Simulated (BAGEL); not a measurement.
# BrCl (bromine chloride): HF/def2-TZVPPD (density fitting with qzvpp-jkfit)

Aim: the vertical electron affinity of BrCl (bromine chloride) at HF/def2-TZVPPD (density fitting with qzvpp-jkfit), from 2 runs. 

The results are computed with BAGEL 1.2.2.

8 further runs of the same task are left out: 3 that didn't finish, 5 set aside as unsound or not needed. Runs told in other sessions of the task aren't counted.

**Measured values to compare with.**

NIST CCCBDB quotes, for the gas: dipole moment 0.52 D.

The runs below are set against these values where they give the same quantity.

## 1. Starting point

BrCl has 2 atoms, charge 0, and is taken as a singlet. As SMILES, `ClBr`. The bond length is the measured one.

Bond lengths: Cl1–Br2 2.136 Å.

## 2. The energy at HF/def2-TZVPPD (density fitting with qzvpp-jkfit)

Input file job.json:

```json
{ "bagel": [

{
  "title": "molecule",
  "basis": "def2-tzvppd.json",
  "df_basis": "qzvpp-jkfit",
  "angstrom": true,
  "geometry": [
    { "atom": "Cl", "xyz": [       0.000000,       0.000000,       0.000000 ] },
    { "atom": "Br", "xyz": [       0.000000,       0.000000,       2.136065 ] }
  ]
},

{ "title": "hf" },

{ "title": "print", "file": "orbitals.molden", "orbitals": true }

]}
```

The basis set def2-TZVPPD is read from a file made from the Basis Set Exchange's data (not shown).

Launch:

```bash
$ BAGEL_NUM_THREADS=1 BAGEL job.json > job.out
```

Standard output:

```text
* using 1 threads per process

  ===============================================================
  ===============================================================

  *** Geometry ***

  { "atom" : "Cl", "xyz" : [      0.000000,      0.000000,      0.000000 ] },
  { "atom" : "Br", "xyz" : [      0.000000,      0.000000,      4.036578 ] },

  Number of auxiliary basis functions:      394

  Since a DF basis is specified, we compute 2- and 3-index integrals:
    o Being stored without compression. Storage requirement is 0.037 GB

  Number of basis functions:      108
  Number of electrons      :       52

    * METHOD: MOLECULE                             0.16

  *** RHF ***

  === Nuclear Repulsion ===
   147.4020876465

      * DIIS with orbital gradients will be used.

  === RHF iteration (def2-tzvppd.json) ===
      0      -3031.87414666          0.00668117           0.07
      1      -3031.89666752          0.00348583           0.07
      2      -3031.90311797          0.00068674           0.07
      3      -3031.90351077          0.00017361           0.07
      4      -3031.90352849          0.00004298           0.07
      5      -3031.90353005          0.00001070           0.06
      6      -3031.90353021          0.00000304           0.08
      7      -3031.90353023          0.00000098           0.08
      8      -3031.90353023          0.00000026           0.07
      9      -3031.90353023          0.00000007           0.07
     10      -3031.90353023          0.00000002           0.06
     11      -3031.90353023          0.00000001           0.06
    * SCF iteration converged.

    * Permanent dipole moment:
           (   -0.000000,    -0.000000,    -0.195314) a.u.

    * METHOD: HF                                   1.08

    * METHOD: PRINT                                0.02

  ===============================================================
```

It took 1.4 s on 1 thread of Arm Neoverse V2, shared host.

## 3. The doublet anion, same level

Input file calc.json:

```json
{ "bagel": [

{
  "title": "molecule",
  "basis": "def2-tzvppd.json",
  "df_basis": "qzvpp-jkfit",
  "angstrom": true,
  "geometry": [
    { "atom": "Cl", "xyz": [       0.000000,       0.000000,       0.000000 ] },
    { "atom": "Br", "xyz": [       0.000000,       0.000000,       2.136065 ] }
  ]
},

{ "title": "uhf", "charge": -1, "nopen": 1 },

{ "title": "print", "file": "orbitals.molden", "orbitals": true }

]}
```

The basis set def2-TZVPPD is read from a file made from the Basis Set Exchange's data (not shown).

Launch:

```bash
$ BAGEL_NUM_THREADS=1 BAGEL calc.json > calc.out
```

Standard output:

```text
* using 1 threads per process

  ===============================================================
  ===============================================================

  *** Geometry ***

  { "atom" : "Cl", "xyz" : [      0.000000,      0.000000,      0.000000 ] },
  { "atom" : "Br", "xyz" : [      0.000000,      0.000000,      4.036578 ] },

  Number of auxiliary basis functions:      394

  Since a DF basis is specified, we compute 2- and 3-index integrals:
    o Being stored without compression. Storage requirement is 0.037 GB

  Number of basis functions:      108
  Number of electrons      :       52

    * METHOD: MOLECULE                             0.17

  *** Open-shell HF ***

  === Nuclear Repulsion ===
   147.4020876465

      * DIIS with orbital gradients will be used.

  === UHF iteration (def2-tzvppd.json) ===
      0      -3031.86466361          0.01441372           0.16
      1      -3031.91228970          0.00821663           0.17
      2      -3031.92072348          0.00419293           0.17
      3      -3031.92337253          0.00039346           0.17
      4      -3031.92349732          0.00015825           0.17
      5      -3031.92352232          0.00005010           0.17
      6      -3031.92352684          0.00002389           0.16
      7      -3031.92352784          0.00001159           0.16
      8      -3031.92352800          0.00000433           0.17
      9      -3031.92352803          0.00000196           0.16
     10      -3031.92352804          0.00000068           0.17
     11      -3031.92352804          0.00000029           0.16
     12      -3031.92352804          0.00000010           0.16
     13      -3031.92352804          0.00000004           0.17
     14      -3031.92352804          0.00000002           0.16
     15      -3031.92352804          0.00000001           0.16
    * SCF iteration converged.

    * S^2 (UHF) is 0.7646

    * Permanent dipole moment:
           (   -0.000000,    -0.000000,    -0.441217) a.u.

    * METHOD: UHF                                  2.92

    * METHOD: PRINT                                0.02

  ===============================================================
```

It took 3.3 s on 1 thread of Arm Neoverse V2, shared host.

## 4. What came out

At HF/def2-TZVPPD (density fitting with qzvpp-jkfit):

```
                                         quantity           value
                       singlet BrCl: total energy  -3031.90353 Eh
                      singlet BrCl: dipole moment          0.50 D
                        singlet BrCl: HOMO energy       -11.49 eV
                        singlet BrCl: LUMO energy         0.21 eV
                      singlet BrCl: HOMO–LUMO gap        11.70 eV
                      doublet anion: total energy  -3031.92353 Eh
                              doublet anion: ⟨S²⟩           0.765
vertical electron affinity (to the doublet anion)        0.544 eV
```

In words: At fixed nuclei the extra electron is bound by 0.54 eV (12.5 kcal/mol). At HF/def2-TZVPPD: Experiment gives 0.52 D for the dipole moment (NIST CCCBDB), so the computed value is 0.02 D (5 %) too low.
